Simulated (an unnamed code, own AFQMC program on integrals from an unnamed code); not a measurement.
# Si₂NH₄Cl (triplet): AFQMC on the coupled-cluster ladder as a fragment species, def2-TZVP, part 2 of 2

unnamed code, Gaussian basis, and an in-house AFQMC program on its integrals; all values are calculated; def2-TZVP, frozen cores.

## Step 9: B2PLYP (unrestricted)

Contents of in.yaml:

```yaml
crystal:
  periodic: [false, false, false]
  atoms:
    - {symbol: Si, position_ang: [-0.177802, 1.636349, 0.952567]}
    - {symbol: N, position_ang: [0.356837, 0.409533, -0.168323]}
    - {symbol: Si, position_ang: [-0.317928, -1.173720, -0.394328]}
    - {symbol: Cl, position_ang: [0.779360, -2.634116, 0.589996]}
    - {symbol: H, position_ang: [0.432214, 1.671108, 2.327976]}
    - {symbol: H, position_ang: [1.145228, 0.651409, -0.767081]}
    - {symbol: H, position_ang: [-1.688722, -1.173131, 0.175175]}
    - {symbol: H, position_ang: [-0.288387, -1.531932, -1.838282]}
basis:
  gaussian: {orbitals: def2-TZVP}
magnetization: {spin_polarized: true, initial_magnetization: 2}
hamiltonian: {xc: {name: B2PLYP}}
correlation: {electrons: outside_noble_gas}
```

Started as:

```
$ dft run in.yaml --threads 1 --pin off --events-out ev --progress --plain --max-ram 8192MiB --backend cpu
```

Output (excerpt; [...] marks lines left out):

```text
Functional definition: B2PLYP
  name "B2PLYP"
  cite "Grimme, J. Chem. Phys. 124, 034108 (2006) doi:10.1063/1.2148954"
  cite "Becke, Phys. Rev. A 38, 3098 (1988) doi:10.1103/PhysRevA.38.3098"
  cite "Lee, Yang & Parr, Phys. Rev. B 37, 785 (1988) doi:10.1103/PhysRevB.37.785"
[...]
1046 factors; integrals over basis functions are off by at most 1.1e-3 eV
[...]
mean field -29817.75114470 eV, -1095.7821433700 hartree, gradient 4.3e-6 eV, S^2 2.004948; 0 other end points of the search recorded, 0 dependent functions left out
16 core orbitals not correlated: weight in the atoms' cores, before any rotation towards them, 1.000 or more for the frozen orbitals, at most 0.000 for the correlated occupied ones
reference -29817.75132169 eV, -1095.7821498744 hartree; 13, 11 occupied and 137, 139 virtual orbitals, 1046 factors
second order -19.53950676 eV of doubles, -0.00000000 eV of singles
Total energy: -29823.02698852 eV, -1095.9760270543 hartree
```

Wall time 12 s (1 thread of AMD EPYC 7R13 (Zen 3), shared host); peak memory 4.3 GiB.

From the report: ⟨S²⟩ of the determinant 2.005 (pure triplet: 2.00).

## Step 10: CCSD(T) on UHF

in.yaml, as its differences from that of step 9:

```diff
@@ -12,5 +12,4 @@
 basis:
-  gaussian: {orbitals: def2-TZVP}
+  gaussian: {orbitals: "def2-QZVPP.json"}
 magnetization: {spin_polarized: true, initial_magnetization: 2}
-hamiltonian: {xc: {name: B2PLYP}}
-correlation: {electrons: outside_noble_gas}
+correlation: {method: ccsd_t, electrons: outside_noble_gas}
```

Started as:

```
$ dft run in.yaml --threads 1 --pin off --events-out ev --progress --plain --max-ram 24576MiB --backend cuda --devices 0, --max-vram 18GiB
```

Output (excerpt; [...] marks lines left out):

```text
Functional definition: HF
  name "HF"
  cite "Fock, Z. Phys. 61, 126 (1930) doi:10.1007/BF01340294"
  parent pbe
[...]
2277 factors; integrals over basis functions are off by at most 8.3e-4 eV
[...]
mean field -29776.50439456 eV, -1094.2663532606 hartree, gradient 9.4e-6 eV, S^2 2.006759; 0 other end points of the search recorded, 0 dependent functions left out
16 core orbitals not correlated: weight in the atoms' cores, before any rotation towards them, 1.000 or more for the frozen orbitals, at most 0.000 for the correlated occupied ones
reference -29776.50439456 eV, -1094.2663532606 hartree; 13, 11 occupied and 358, 360 virtual orbitals, 2277 factors
second order -17.68548493 eV of doubles, -0.00000000 eV of singles
cycle   1  -18.28707690 eV  change   -6.0e-1 eV  update   9.3e-2
[...]
cycle  12  -18.85854797 eV  change   -5.9e-7 eV  update   1.0e-5
perturbative correction -0.84069287 eV, -0.0308948933 hartree
Total energy: -29796.20363541 eV, -1094.9902870090 hartree
```

It took 87 s on 1 × NVIDIA H100 80GB HBM3 with 1 thread of AMD EPYC 7R13 (Zen 3), shared host; peak host memory 4.3 GiB.

From the report: ⟨S²⟩ of the determinant 2.007 (pure triplet: 2.00); correlation -19.6992 eV; T1 0.016; largest double amplitude 0.01.

## Step 11: Phaseless AFQMC, CISD trial on UHF

It reads the integrals that the CCSD(T) run on this determinant wrote.

Started as:

```
$ afqmc ham --method phaseless --trial cisd --walkers 300 --populations 10 --least-time 60 --time-step 0.005 --steps-per-block 50 --equilibration-blocks 28 --max-blocks 4000 --target-error 0.0003 --factor-cut 1e-05 --start spin_pure --seed 3610 --release-times 0.21,0.42,0.63,0.9 --release-step 0.03 --release-every 5 --taylor-order 6
```

Output:

```text
orbitals 150  electrons 13 11  factors 1039 of 1046
reference energy -1094.23085864 Eh
CCSD correlation -0.63363397 Eh in 14 cycles, weight of the determinant in the CISD state 0.7809
energy of the start -1094.864042 Eh
 block  time / (1/Eh)  mean weight  energy / Eh
     1     0.250  0.9982  -1094.842255
     2     0.500  0.9997  -1094.854928
     3     0.750  1.0004  -1094.867787
     4     1.000  1.0004  -1094.872647
     5     1.250  1.0008  -1094.878331
     6     1.500  0.9990  -1094.882036
     7     1.750  1.0007  -1094.889047
     8     2.000  0.9996  -1094.884948
     9     2.250  0.9985  -1094.882092
    10     2.500  1.0004  -1094.894095
    13     3.250  0.9995  -1094.894610
    19     4.750  1.0020  -1094.893539
    25     6.250  1.0001  -1094.893099
    31     7.750  1.0008  -1094.885859
    37     9.250  1.0002  -1094.890767
    43    10.750  1.0020  -1094.887503
    49    12.250  1.0001  -1094.886217
    55    13.750  1.0006  -1094.888374
    61    15.250  0.9996  -1094.894608
    67    16.750  0.9994  -1094.892286
    73    18.250  0.9989  -1094.896549
    79    19.750  0.9992  -1094.892930
    85    21.250  0.9976  -1094.908207
    91    22.750  1.0002  -1094.898113
    97    24.250  0.9998  -1094.890838
   103    25.750  1.0009  -1094.893003
   109    27.250  1.0008  -1094.883093
   115    28.750  0.9996  -1094.891913
   121    30.250  1.0010  -1094.884427
   127    31.750  1.0006  -1094.892246
   133    33.250  1.0025  -1094.889960
   139    34.750  1.0001  -1094.893995
   145    36.250  1.0009  -1094.906476
   151    37.750  0.9996  -1094.891627
   157    39.250  0.9989  -1094.896779
   163    40.750  1.0000  -1094.884610
   169    42.250  0.9989  -1094.894350
   175    43.750  1.0011  -1094.895082
   181    45.250  0.9987  -1094.894857
   187    46.750  1.0007  -1094.892558
   193    48.250  0.9995  -1094.881408
   199    49.750  0.9983  -1094.893201
   205    51.250  0.9997  -1094.904993
   211    52.750  0.9999  -1094.898270
   217    54.250  1.0005  -1094.890132
   223    55.750  0.9989  -1094.886615
   229    57.250  1.0001  -1094.888199
   235    58.750  0.9996  -1094.883379
   241    60.250  0.9999  -1094.901238
   247    61.750  1.0010  -1094.891074
   253    63.250  1.0010  -1094.895408
error from the spread of 10 populations
released: time / (1/Eh)  energy / Eh  error  mean overlap
  0.21  -1094.891820  0.000906  1.0065
  0.42  -1094.892536  0.000747  1.0114
  0.63  -1094.892190  0.001163  1.0139
  0.90  -1094.893893  0.000974  0.9932
energy -1094.892160 +/- 0.000580 Eh
```

Energy -29793.5335 ± 0.0158 eV. Caveats: constraint bias not in the error; error above the target.

## Step 12: Phaseless AFQMC, single-determinant trial on UHF

It reads the integrals that the CCSD(T) run on this determinant wrote.

Started as:

```
$ afqmc ham --method phaseless --trial hf --walkers 300 --populations 10 --least-time 40 --time-step 0.005 --steps-per-block 20 --equilibration-blocks 112 --max-blocks 4000 --target-error 0.0014999999999999998 --factor-cut 1e-05 --start spin_pure --seed 8935 --taylor-order 6
```

Output:

```text
orbitals 150  electrons 13 11  factors 1039 of 1046
reference energy -1094.23085864 Eh
CCSD correlation -0.63363397 Eh in 14 cycles, weight of the determinant in the CISD state 0.7809
energy of the start -1094.230952 Eh
 block  time / (1/Eh)  mean weight  energy / Eh
     1     0.100  1.0021  -1094.403176
     2     0.200  1.0058  -1094.524326
     3     0.300  1.0048  -1094.595872
     4     0.400  1.0058  -1094.652887
     5     0.500  1.0047  -1094.689877
     6     0.600  1.0032  -1094.724165
     7     0.700  1.0034  -1094.750675
     8     0.800  1.0034  -1094.777831
     9     0.900  1.0015  -1094.820734
    10     1.000  1.0016  -1094.831073
    12     1.200  1.0008  -1094.817089
    23     2.300  1.0026  -1094.876224
    34     3.400  0.9997  -1094.887877
    45     4.500  0.9995  -1094.841310
    56     5.600  0.9982  -1094.899389
    67     6.700  1.0003  -1094.877413
    78     7.800  1.0009  -1094.873469
    89     8.900  1.0010  -1094.914530
   100    10.000  0.9986  -1094.870199
   111    11.100  1.0009  -1094.908638
   122    12.200  1.0011  -1094.887858
   133    13.300  0.9994  -1094.905924
   144    14.400  1.0005  -1094.915850
   155    15.500  0.9974  -1094.875182
   166    16.600  0.9989  -1094.897996
   177    17.700  1.0002  -1094.905627
   188    18.800  0.9994  -1094.891199
   199    19.900  0.9996  -1094.881165
   210    21.000  0.9988  -1094.882799
   221    22.100  1.0003  -1094.896338
   232    23.200  0.9992  -1094.912016
   243    24.300  1.0000  -1094.902020
   254    25.400  0.9993  -1094.883767
   265    26.500  0.9996  -1094.885150
   276    27.600  1.0007  -1094.913216
   287    28.700  0.9986  -1094.885178
   298    29.800  0.9995  -1094.897899
   309    30.900  0.9981  -1094.895208
   320    32.000  0.9966  -1094.890423
   331    33.100  0.9999  -1094.917461
   342    34.200  1.0024  -1094.906607
   353    35.300  0.9983  -1094.883812
   364    36.400  1.0003  -1094.884771
   375    37.500  1.0001  -1094.888263
   386    38.600  1.0010  -1094.895835
   397    39.700  0.9991  -1094.873191
   408    40.800  1.0015  -1094.910087
   419    41.900  0.9997  -1094.889382
   430    43.000  1.0008  -1094.885709
   441    44.100  0.9980  -1094.890681
   452    45.200  1.0006  -1094.895397
error from the spread of 10 populations
energy -1094.895443 +/- 0.001469 Eh
```

Energy -29793.6228 ± 0.0400 eV. Caveats: constraint bias not in the error.

## Step 13: All levels side by side

On the UHF determinant, counted from CCSD(T) (a yardstick, not exact):

| level | energy (eV) | from CCSD(T) (kcal/mol) | statistical error (kcal/mol) |
| --- | --- | --- | --- |
| HF | -29775.5385 | +413.90 |  |
| MP2 | -29791.3753 | +48.70 |  |
| CCSD | -29792.7806 | +16.29 |  |
| CCSD(T) | -29793.4871 | 0.00 |  |
| Phaseless AFQMC, CISD trial, step 0.005, 300 walkers | -29793.5335 | -1.07 | 0.36 |
| Phaseless AFQMC, single-determinant trial, step 0.005, 300 walkers | -29793.6228 | -3.13 | 0.92 |

The functionals' totals stand on their own zeros and serve differences with other points: PBE -29819.311 eV; r2SCAN -29831.534 eV; PBE0 -29821.986 eV; B3LYP -29836.016 eV; wB97M-V -29831.915 eV; B2PLYP -29823.027 eV.

## Step 14: What came out

This closing draws on all 2 parts.

| quantity | value |
| --- | --- |
| Phaseless AFQMC, CISD trial on UHF from CCSD(T) | -1.07 ± 0.36 kcal/mol |
| Phaseless AFQMC, single-determinant trial on UHF from CCSD(T) | -3.13 ± 0.92 kcal/mol |

In words: On UHF the phaseless walk with the CISD trial lies -1.07 kcal/mol from CCSD(T), within three error bars. Error bars are statistical and leave out the constraint, the time step and what remains of the start.
